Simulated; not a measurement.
# S2NO: a relaxation, part 2 of 3

Aim: relax the cell and atoms of S2NO.

DFT PBE+D3(BJ), scalar-relativistic, plane waves, PAW. Earlier steps stand in the parts before.

## 3. Full relaxation

Input file input.yaml:

```yaml
crystal:
  lattice:
    - [4.493515, 0.0, 0.0]
    - [-1.90492, 7.938842, 0.0]
    - [-0.495589, -3.623747, 10.183106]
  atoms:
    - { symbol: S, position: [0.269893, 0.984736, 0.648467] }
    - { symbol: S, position: [0.99868, 0.189831, 0.276436] }
    - { symbol: S, position: [0.00132, 0.810169, 0.723564] }
    - { symbol: S, position: [0.720305, 0.654517, 0.319329] }
    - { symbol: S, position: [0.107894, 0.746448, 0.963655] }
    - { symbol: S, position: [0.892106, 0.253552, 0.036345] }
    - { symbol: S, position: [0.279695, 0.345483, 0.680671] }
    - { symbol: S, position: [0.730107, 0.015264, 0.351533] }
    - { symbol: "N", position: [0.205284, 0.849659, 0.867739] }
    - { symbol: "N", position: [0.163303, 0.173435, 0.715037] }
    - { symbol: "N", position: [0.836697, 0.826565, 0.284963] }
    - { symbol: "N", position: [0.794716, 0.150341, 0.132261] }
    - { symbol: O, position: [0.816019, 0.60425, 0.924987] }
    - { symbol: O, position: [0.504549, 0.656661, 0.418205] }
    - { symbol: O, position: [0.183981, 0.39575, 0.075013] }
    - { symbol: O, position: [0.495451, 0.343339, 0.581795] }
basis:
  ecutwfc: 420
kpoints:
  mp_grid: { grid: [6, 4, 4] }
hamiltonian:
  xc: pbe
  dispersion: d3bj
scf:
  occupations: { method: gaussian, width: 0.02 }
output:
  forces: true
  stress: true
  eigenvalues: true
relax:
  adjacent_minimum: "off"
  f_tol: 0.005
  max_steps: 80
  cell: { stress_tol: 0.05 }
```

Started as:

```
dft run input.yaml --threads 4 --pin off --max-ram 9216MiB --backend cpu --events-out ev --progress --plain --runs-dir out
```

What it wrote:

```text
Warning: RAYON_NUM_THREADS=4 ignored (pool sized by the plan → 4); use --threads N
Engine: dft, aarch64-unknown-linux-gnu
Pseudopotentials: kind: paw
Pseudopotential: S, paw, valence charge 6, recommended cutoff 420 eV (normal), S.paw
Pseudopotential: N, paw, valence charge 5, recommended cutoff 420 eV (normal), N.paw
Pseudopotential: O, paw, valence charge 6, recommended cutoff 420 eV (normal), O.paw
Functional definition: PBE
  parameter kappa = 0.804
  parameter beta = 0.06672455060314922
  exchange = pbe_x(kappa = kappa, mu = beta*pi^2/3)
  correlation = pbe_c(beta = beta)
Crystal: 16 atoms, lattice volume = 363.265 Å³
Basis set: ecut = 420 eV, 7111 PW (Γ), exchange–correlation on 64×120×150 points (8 copies of the dense FFT grid, shifted against one another)
Bands: 62, of which v1, the nominal top of the filled ones, is band 46 counted from 1 (45 counted from 0)
Symmetry: 2 space group operations
Space group: P-1 (ITA 2), of the structure as read, at distance tolerance 7.1e-5 Å
k-points: 52 of 96
Non-local potential: S, projectors of the file, l = 0: 2, l = 1: 2, l = 2: 2
Non-local potential: N, projectors of the file, l = 0: 2, l = 1: 2, l = 2: 1
Non-local potential: O, projectors of the file, l = 0: 2, l = 1: 2, l = 2: 1
PAW form: soft (Blöchl's): semilocal exchange-correlation on the pseudo side does not see the compensation charge
PAW one-centre angular grid: S, 110 points (default); XC on 64 Gauss nodes
PAW one-centre angular grid: N, 110 points (default); XC on 64 Gauss nodes
PAW one-centre angular grid: O, 110 points (default); XC on 64 Gauss nodes
Initial density: superposition of atomic densities (neutral atoms: chi_scale 0, normalization atom), corrected by the library's trained network
Initial wavefunctions: pseudopotential atomic-orbital guess
Functional: x = pbe(κ = 0.804, μ = 0.2195149727645171), c = pbe(β = 0.06672455060314922)
SCF iter   1: F=—  HF=-11015.656689 eV  |F-HF|=—  |Δ(HF+E_count)|=         —  Δρ=7.12e-3  dr2=3.56e-1  ethr=1.77e-3  ⟨swp⟩=7.1  Hψ=14854  notcnv=0  defer=125
preconditioner: auto → Resta (q_TF=auto, 2.170 Å⁻¹)  ε∞=3.7  [insulator: Δε(μ)=2.412 eV  Ē_g=10.871 eV  σ=0.020 eV  W_gap=1.00  n_scr=64 (ndim 8)  ℏωp=17.9 eV  f_vac=0.158  D(μ)=0.00/eV (n_scr^D=0)  ε∞_Penn≈3.7]
SCF iter   2: F=—  HF=-11015.580700 eV  |F-HF|=—  |Δ(HF+E_count)|=   7.60e-2  Δρ=3.88e-3  dr2=4.44e-2  ethr=3.87e-4  ⟨swp⟩=2.6  Hψ=4822  notcnv=0  defer=618
SCF iter   3: F=—  HF=-11015.579140 eV  |F-HF|=—  |Δ(HF+E_count)|=   1.56e-3  Δρ=2.22e-3  dr2=2.20e-2  ethr=4.83e-5  ⟨swp⟩=2.0  Hψ=4368  notcnv=0  defer=618
SCF iter   4: F=—  HF=-11015.578272 eV  |F-HF|=—  |Δ(HF+E_count)|=   8.68e-4  Δρ=1.09e-3  dr2=4.42e-3  ethr=2.40e-5  ⟨swp⟩=2.0  Hψ=4365  notcnv=0  defer=618
SCF iter   5: F=—  HF=-11015.578224 eV  |F-HF|=—  |Δ(HF+E_count)|=   4.78e-5  Δρ=2.60e-4  dr2=3.01e-4  ethr=4.80e-6  ⟨swp⟩=2.1  Hψ=4250  notcnv=0  defer=618
SCF iter   6: F=—  HF=-11015.578405 eV  |F-HF|=—  |Δ(HF+E_count)|=   1.81e-4  Δρ=1.50e-4  dr2=9.23e-5  ethr=3.27e-7  ⟨swp⟩=2.0  Hψ=4762  notcnv=0  defer=618
SCF iter   7: F=—  HF=-11015.578303 eV  |F-HF|=—  |Δ(HF+E_count)|=   1.02e-4  Δρ=3.92e-5  dr2=5.56e-6  ethr=1.00e-7  ⟨swp⟩=2.0  Hψ=4631  notcnv=0  defer=618
SCF iter   8: F=—  HF=-11015.578309 eV  |F-HF|=—  |Δ(HF+E_count)|=   6.11e-6  Δρ=2.98e-5  dr2=3.69e-6  ethr=6.04e-9  ⟨swp⟩=2.0  Hψ=4998  notcnv=0  defer=618
SCF iter   9: F=—  HF=-11015.578309 eV  |F-HF|=—  |Δ(HF+E_count)|=   6.64e-8  Δρ=1.39e-5  dr2=8.06e-7  ethr=4.01e-9  ⟨swp⟩=2.0  Hψ=4826  notcnv=0  defer=618
SCF iter  10: F=-11015.578309 eV  HF=-11015.578309 eV  |F-HF|=4.59e-8  |Δ(HF+E_count)|=   9.65e-9  Δρ=3.40e-6  dr2=5.29e-8  ethr=1.09e-10  ⟨swp⟩=12.3  Hψ=18514  notcnv=0
SCF 1 converged in 10 iterations: F = -11015.578309 eV  dr2 = 5.29e-8
relax step   1: F+E_penalty+E_count = -11015.57830886 eV  Δ(F+E_penalty+E_count) = +0.000e0 eV  max|allowed force component| = 2.246e-1 eV/Å  Δτ_max = 0.0000 Å  P = -0.105 GPa  Ω = 363.265 Å³  (10 SCF iters, dr2 threshold 1.00e-7 eV, accepted)
[... from here on, the SCF cycles and remarks between the steps are left out ...]
relax step   2: F+E_penalty+E_count = -11015.75149417 eV  Δ(F+E_penalty+E_count) = -1.732e-1 eV  max|allowed force component| = 2.267e-1 eV/Å  Δτ_max = 0.1254 Å  P = +0.326 GPa  Ω = 329.313 Å³  energy of the carried Pulay correction = +5.316e-2 eV  (8 SCF iters, dr2 threshold 1.60e-6 eV, accepted)
relax step   3: F+E_penalty+E_count = -11015.80519931 eV  Δ(F+E_penalty+E_count) = -5.371e-2 eV  max|allowed force component| = 1.582e-1 eV/Å  Δτ_max = 0.1305 Å  P = +0.455 GPa  Ω = 311.285 Å³  energy of the carried Pulay correction = +8.356e-2 eV  (8 SCF iters, dr2 threshold 1.60e-6 eV, accepted)
relax step   4: F+E_penalty+E_count = -11015.81130043 eV  Δ(F+E_penalty+E_count) = -6.101e-3 eV  max|allowed force component| = 1.203e-1 eV/Å  Δτ_max = 0.0911 Å  P = +0.111 GPa  Ω = 310.918 Å³  energy of the carried Pulay correction = +8.420e-2 eV  (9 SCF iters, dr2 threshold 1.56e-6 eV, accepted)
relax step   5: F+E_penalty+E_count = -11015.69903384 eV  Δ(F+E_penalty+E_count) = +1.123e-1 eV  max|allowed force component| = 9.307e-1 eV/Å  Δτ_max = 0.1466 Å  P = -0.866 GPa  Ω = 315.403 Å³  energy of the carried Pulay correction = +7.647e-2 eV  (9 SCF iters, dr2 threshold 9.04e-7 eV, rejected (line search))
relax step   6: F+E_penalty+E_count = -11015.81326387 eV  Δ(F+E_penalty+E_count) = -1.963e-3 eV  max|allowed force component| = 2.967e-2 eV/Å  Δτ_max = 0.0595 Å  P = +0.002 GPa  Ω = 314.269 Å³  energy of the carried Pulay correction = +7.842e-2 eV  (12 SCF iters, accepted)
relax step   7: F+E_penalty+E_count = -11015.81612933 eV  Δ(F+E_penalty+E_count) = -2.865e-3 eV  max|allowed force component| = 2.104e-2 eV/Å  Δτ_max = 0.0138 Å  P = +0.014 GPa  Ω = 312.872 Å³  energy of the carried Pulay correction = +8.082e-2 eV  (8 SCF iters, dr2 threshold 5.50e-8 eV, accepted)
relax step   8: F+E_penalty+E_count = -11015.81558936 eV  Δ(F+E_penalty+E_count) = +5.400e-4 eV  max|allowed force component| = 1.476e-2 eV/Å  Δτ_max = 0.0166 Å  P = -0.010 GPa  Ω = 313.213 Å³  energy of the carried Pulay correction = +8.023e-2 eV  (8 SCF iters, dr2 threshold 2.77e-8 eV, accepted)
relax step   9: F+E_penalty+E_count = -11015.81669872 eV  Δ(F+E_penalty+E_count) = -1.109e-3 eV  max|allowed force component| = 8.791e-3 eV/Å  Δτ_max = 0.0144 Å  P = -0.003 GPa  Ω = 312.704 Å³  energy of the carried Pulay correction = +8.111e-2 eV  (9 SCF iters, dr2 threshold 1.36e-8 eV, accepted)
relax step  10: F+E_penalty+E_count = -11015.81644951 eV  Δ(F+E_penalty+E_count) = +2.492e-4 eV  max|allowed force component| = 6.496e-3 eV/Å  Δτ_max = 0.0053 Å  P = -0.005 GPa  Ω = 312.867 Å³  energy of the carried Pulay correction = +8.083e-2 eV  (9 SCF iters, dr2 threshold 4.83e-9 eV, accepted)
relax step  11: F+E_penalty+E_count = -11015.81650213 eV  Δ(F+E_penalty+E_count) = -5.262e-5 eV  max|allowed force component| = 3.759e-3 eV/Å  Δτ_max = 0.0032 Å  P = -0.003 GPa  Ω = 312.850 Å³  energy of the carried Pulay correction = +8.086e-2 eV  (8 SCF iters, dr2 threshold 2.64e-9 eV, accepted)
relax step  12: F+E_penalty+E_count = -11015.78018121 eV  Δ(F+E_penalty+E_count) = +3.632e-2 eV  max|allowed force component| = 4.435e-3 eV/Å  Δτ_max = 0.0000 Å  P = -0.232 GPa  Ω = 312.850 Å³  stress off target by 2.55e-1 GPa  SCF on the basis re-selected at this cell (its energy is not comparable with the rows above)  (9 SCF iters)
relax step  13: F+E_penalty+E_count = -11015.80100967 eV  Δ(F+E_penalty+E_count) = -2.083e-2 eV  max|allowed force component| = 3.582e-2 eV/Å  Δτ_max = 0.0262 Å  P = +0.025 GPa  Ω = 303.364 Å³  energy of the carried Pulay correction = +1.659e-2 eV  (8 SCF iters, dr2 threshold 1.63e-7 eV, accepted)
relax step  14: F+E_penalty+E_count = -11015.79768801 eV  Δ(F+E_penalty+E_count) = +3.322e-3 eV  max|allowed force component| = 1.798e-2 eV/Å  Δτ_max = 0.0189 Å  P = -0.022 GPa  Ω = 305.792 Å³  energy of the carried Pulay correction = +1.229e-2 eV  (8 SCF iters, dr2 threshold 8.02e-8 eV, accepted)
relax step  15: F+E_penalty+E_count = -11015.79697604 eV  Δ(F+E_penalty+E_count) = +7.120e-4 eV  max|allowed force component| = 7.251e-3 eV/Å  Δτ_max = 0.0119 Å  P = -0.024 GPa  Ω = 306.250 Å³  energy of the carried Pulay correction = +1.148e-2 eV  (8 SCF iters, dr2 threshold 2.02e-8 eV, accepted)
relax step  16: F+E_penalty+E_count = -11015.79768750 eV  Δ(F+E_penalty+E_count) = -7.115e-4 eV  max|allowed force component| = 8.318e-3 eV/Å  Δτ_max = 0.0034 Å  P = -0.014 GPa  Ω = 305.873 Å³  energy of the carried Pulay correction = +1.215e-2 eV  (8 SCF iters, dr2 threshold 3.29e-9 eV, accepted)
relax step  17: F+E_penalty+E_count = -11015.79777522 eV  Δ(F+E_penalty+E_count) = -8.772e-5 eV  max|allowed force component| = 6.464e-3 eV/Å  Δτ_max = 0.0005 Å  P = -0.009 GPa  Ω = 305.826 Å³  energy of the carried Pulay correction = +1.223e-2 eV  (6 SCF iters, dr2 threshold 4.32e-9 eV, accepted)
relax step  18: F+E_penalty+E_count = -11015.79785674 eV  Δ(F+E_penalty+E_count) = -8.152e-5 eV  max|allowed force component| = 2.668e-3 eV/Å  Δτ_max = 0.0010 Å  P = +0.003 GPa  Ω = 305.781 Å³  energy of the carried Pulay correction = +1.231e-2 eV  (7 SCF iters, dr2 threshold 2.61e-9 eV, accepted)
relax step  19: F+E_penalty+E_count = -11015.78729028 eV  Δ(F+E_penalty+E_count) = +1.057e-2 eV  max|allowed force component| = 2.755e-3 eV/Å  Δτ_max = 0.0000 Å  P = -0.060 GPa  Ω = 305.781 Å³  stress off target by 7.49e-2 GPa  SCF on the basis re-selected at this cell (its energy is not comparable with the rows above)  (7 SCF iters)
relax step  20: F+E_penalty+E_count = -11015.79094153 eV  Δ(F+E_penalty+E_count) = -3.651e-3 eV  max|allowed force component| = 3.274e-3 eV/Å  Δτ_max = 0.0058 Å  P = -0.002 GPa  Ω = 303.907 Å³  energy of the carried Pulay correction = +3.232e-3 eV  (8 SCF iters, dr2 threshold 1.40e-8 eV, accepted)
relax step  21: F+E_penalty+E_count = -11015.78769620 eV  Δ(F+E_penalty+E_count) = +3.245e-3 eV  max|allowed force component| = 3.267e-3 eV/Å  Δτ_max = 0.0000 Å  P = -0.012 GPa  Ω = 303.907 Å³  stress off target by 1.87e-2 GPa  SCF on the basis re-selected at this cell (its energy is not comparable with the rows above)  (6 SCF iters)
basis re-selected at this cell: Δ(F+E_penalty+E_count) = +3.245e-3 eV, ΔP = -0.010 GPa vs the last step (what re-selecting the basis moved, of the pressure what is left beyond the Pulay correction that the steps carried, after the strain that the cell walked since its last selection, with what the two solves' SCF thresholds leave and, on support functions, any second-order correction that the steps lacked; it is no measure of the basis error at this ecutwfc). This SCF's stress stands 1.87e-2 GPa from its target on what of the cell is left free (relax.cell.stress_tol is 5.00e-2 GPa) and its largest allowed force component is 3.27e-3 eV/Å (relax.f_tol is 5.00e-3 eV/Å): within both
SCF converged after 6 iterations
Free energy (F): -11015.787696 eV
Harris-Foulkes:  -11015.787696 eV  (|F-HF|=7.46e-11)
Internal energy: -11015.787696 eV  (E = F + TS)
E sigma→0 (E₀):  -11015.787696 eV
Fermi energy:    3.208331 eV
--- Per-component energies (eV) ---
  E_band       = -482.755944
  E_kinetic    = 2074.970964
  E_local      = -4863.247239  (includes V_loc(G=0)·N_el)
  E_nonlocal   = 608.949625
  E_hartree    = 1661.013210
  E_xc         = -1301.007481
  E_vxc        = -1365.826830  (∫ρ·V_xc dr)
  E_paw        = -5943.353977  (= ΣΔE_a)
  E_vpaw       = -259.638850  (= ΣTr[D̂ρ^β])
  E_aug_tail   = 0.009960  (compensation charges beyond the density's cutoff)
  E_ewald      = -3250.709244
  E_disp       = -2.413515  (pairwise vdW)
  E_smearing   = -0.000000  (= −TS)
  E_closure    = -0.000000  (closes the sum)
  Σ components = -11015.787696   (vs F -11015.787696, Δ=0.00e0)
--- Forces (eV/Å), atoms counted from 1 ---
  atom   1  S      0.00203584    -0.00094673     0.00094800
  atom   2  S      0.00067660     0.00201879    -0.00224019
  atom   3  S     -0.00067660    -0.00201879     0.00224019
  atom   4  S     -0.00091957     0.00268649    -0.00233912
  atom   5  S      0.00160377     0.00205460     0.00098523
  atom   6  S     -0.00160377    -0.00205460    -0.00098523
  atom   7  S      0.00091957    -0.00268649     0.00233912
  atom   8  S     -0.00203584     0.00094673    -0.00094800
  atom   9  N     -0.00029850    -0.00025304    -0.00232653
  atom  10  N     -0.00175322     0.00326704     0.00139751
  atom  11  N      0.00175322    -0.00326704    -0.00139751
  atom  12  N      0.00029850     0.00025304     0.00232653
  atom  13  O     -0.00155892    -0.00183517    -0.00078882
  atom  14  O     -0.00013391    -0.00148517     0.00153379
  atom  15  O      0.00155892     0.00183517     0.00078882
  atom  16  O      0.00013391     0.00148517    -0.00153379
  max |Σ_I F_I| component: 4.34e-19 eV/Å
--- Stress (GPa, compression-positive) ---
       -0.014583       0.005376      -0.002404
        0.005377      -0.007846       0.000736
       -0.002405       0.000737      -0.013179
  P = ⅓ Tr σ = -0.0119 GPa (-0.119 kbar)
--- Band table (eV; the first three rows and the last of 52) ---
  k-point 0: bands = ["-18.7892", "-18.7295", "-18.6919", "-18.6450", "-15.7709", "-15.7515", "-15.3471", "-15.2714", "-12.2887", "-12.2236", "-10.0867", "-10.0347", "-7.1322", "-6.9015", "-5.6377", "-5.5980", "-4.3002", "-4.1170", "-3.8275", "-3.6135", "-3.5708", "-3.0471", "-2.9041", "-2.8092", "-2.7046", "-2.5902", "-2.5551", "-2.3054", "-1.9371", "-1.7351", "-0.8231", "-0.6280", "-0.5636", "-0.5212", "-0.1290", "-0.0974", "0.2900", "0.3053", "0.6650", "0.8390", "0.8808", "1.0940", "1.5739", "1.5899", "1.8086", "1.8331", "4.3135", "4.3704", "4.6640", "4.6651", "5.8844", "6.2155", "6.4495", "6.8905", "6.9276", "7.2453", "8.1032", "8.3156", "8.4072", "8.6541", "9.6215", "10.0191"]
[... 3 lines left out ...]
--- Relaxed structure (18 steps of the walk, 17 accepted, 3 SCFs on fresh bases) ---
  F+E_penalty+E_count = -11015.78769620 eV   max|allowed force component| = 3.267e-3 eV/Å   (the final SCF, on the basis selected at the relaxed cell)
  cell:  # Å, volume = 303.9071 Å³
    - [4.118818064130224, 0.022980830019998677, -0.006387916325313017]
    - [-1.705475051972747, 7.688498349693238, -0.1734136010003948]
    - [-0.4872725402021594, -3.7423672673904234, 9.67122684097022]
  atoms:
    - { symbol: S, position: [0.27585358749851074, 0.9769511835367546, 0.6399171599194535] }
    - { symbol: S, position: [1.0049942978902198, 0.20677083725261292, 0.2867942167975452] }
    - { symbol: S, position: [-0.004994297890219629, 0.7932291627473872, 0.7132057832024549] }
    - { symbol: S, position: [0.7379828167412753, 0.6450520884053621, 0.31115250122896077] }
    - { symbol: S, position: [0.11291811561985038, 0.7536827648648872, 0.9729026506178536] }
    - { symbol: S, position: [0.8870818843801498, 0.246317235135113, 0.027097349382146266] }
    - { symbol: S, position: [0.26201718325872486, 0.3549479115946383, 0.6888474987710398] }
    - { symbol: S, position: [0.7241464125014898, 0.02304881646324572, 0.3600828400805469] }
    - { symbol: N, position: [0.21638551292843092, 0.8497392721055697, 0.8691824114654139] }
    - { symbol: N, position: [0.14897202219549815, 0.17395689311257273, 0.718725902324071] }
    - { symbol: N, position: [0.8510279778045017, 0.8260431068874273, 0.28127409767592937] }
    - { symbol: N, position: [0.7836144870715693, 0.15026072789443068, 0.13081758853458653] }
    - { symbol: O, position: [0.8004200017125223, 0.6016164195144132, 0.9290145455509995] }
    - { symbol: O, position: [0.5093383013929245, 0.6476593343791857, 0.41712033418047434] }
    - { symbol: O, position: [0.19957999828747802, 0.3983835804855869, 0.07098545444900077] }
    - { symbol: O, position: [0.49066169860707576, 0.35234066562081473, 0.5828796658195259] }
```

It took 5.9 min on 4 threads of Arm Neoverse V2, shared host; peak memory 1.4 GiB.

The steps of the relaxation:

```
step  E - E(step 1) (eV/cell)  largest force component (eV/Å)  pressure (GPa)  volume (Å³)
   1                   0.0000                          0.2246           -0.11       363.27
   2                  -0.1732                          0.2267            0.33       329.31
   3                  -0.2269                          0.1582            0.46       311.28
   4                  -0.2330                          0.1203            0.11       310.92
   5                  -0.1207                          0.9307           -0.87       315.40
   6                  -0.2350                          0.0297            0.00       314.27
   7                  -0.2378                          0.0210            0.01       312.87
   8                  -0.2373                          0.0148           -0.01       313.21
   9                  -0.2384                          0.0088            0.00       312.70
  10                  -0.2381                          0.0065           -0.01       312.87
  11                  -0.2382                          0.0038            0.00       312.85
  12                  -0.2019                          0.0044           -0.23       312.85
  13                  -0.2227                          0.0358            0.02       303.36
  14                  -0.2194                          0.0180           -0.02       305.79
  15                  -0.2187                          0.0073           -0.02       306.25
  16                  -0.2194                          0.0083           -0.01       305.87
  17                  -0.2195                          0.0065           -0.01       305.83
  18                  -0.2195                          0.0027            0.00       305.78
  19                  -0.2090                          0.0028           -0.06       305.78
  20                  -0.2126                          0.0033            0.00       303.91
  21                  -0.2094                          0.0033           -0.01       303.91
```

Step 1 is the start. Steps 12, 19, 21 each repeat the geometry before them on a plane-wave basis chosen anew, so the energy can jump there without any move. Step 5 was tried and not accepted. The walk judges its steps with a correction for the finite basis (Pulay term) that this column leaves out, so accepted steps can climb here and lower ones be refused.

|  | before | after | change |
| --- | --- | --- | --- |
| a (Å) | 4.494 | 4.119 | -8.3 % |
| b (Å) | 8.164 | 7.877 | -3.5 % |
| c (Å) | 10.820 | 10.381 | -4.1 % |
| α (°) | 108.36 | 111.23 | +2.7 % |
| β (°) | 92.63 | 92.89 | +0.3 % |
| γ (°) | 103.49 | 102.18 | -1.3 % |
| volume (Å³/atom) | 22.70 | 18.99 | -16.3 % |
| shortest distance (Å) | 1.475 | 1.481 | +0.4 % |
| space group (0.01 Å) | P-1 | P-1 | same |

Forces and stress were held to the start's 2 operations: a distortion of lower symmetry was not tested.

[end of part 2 of 3]
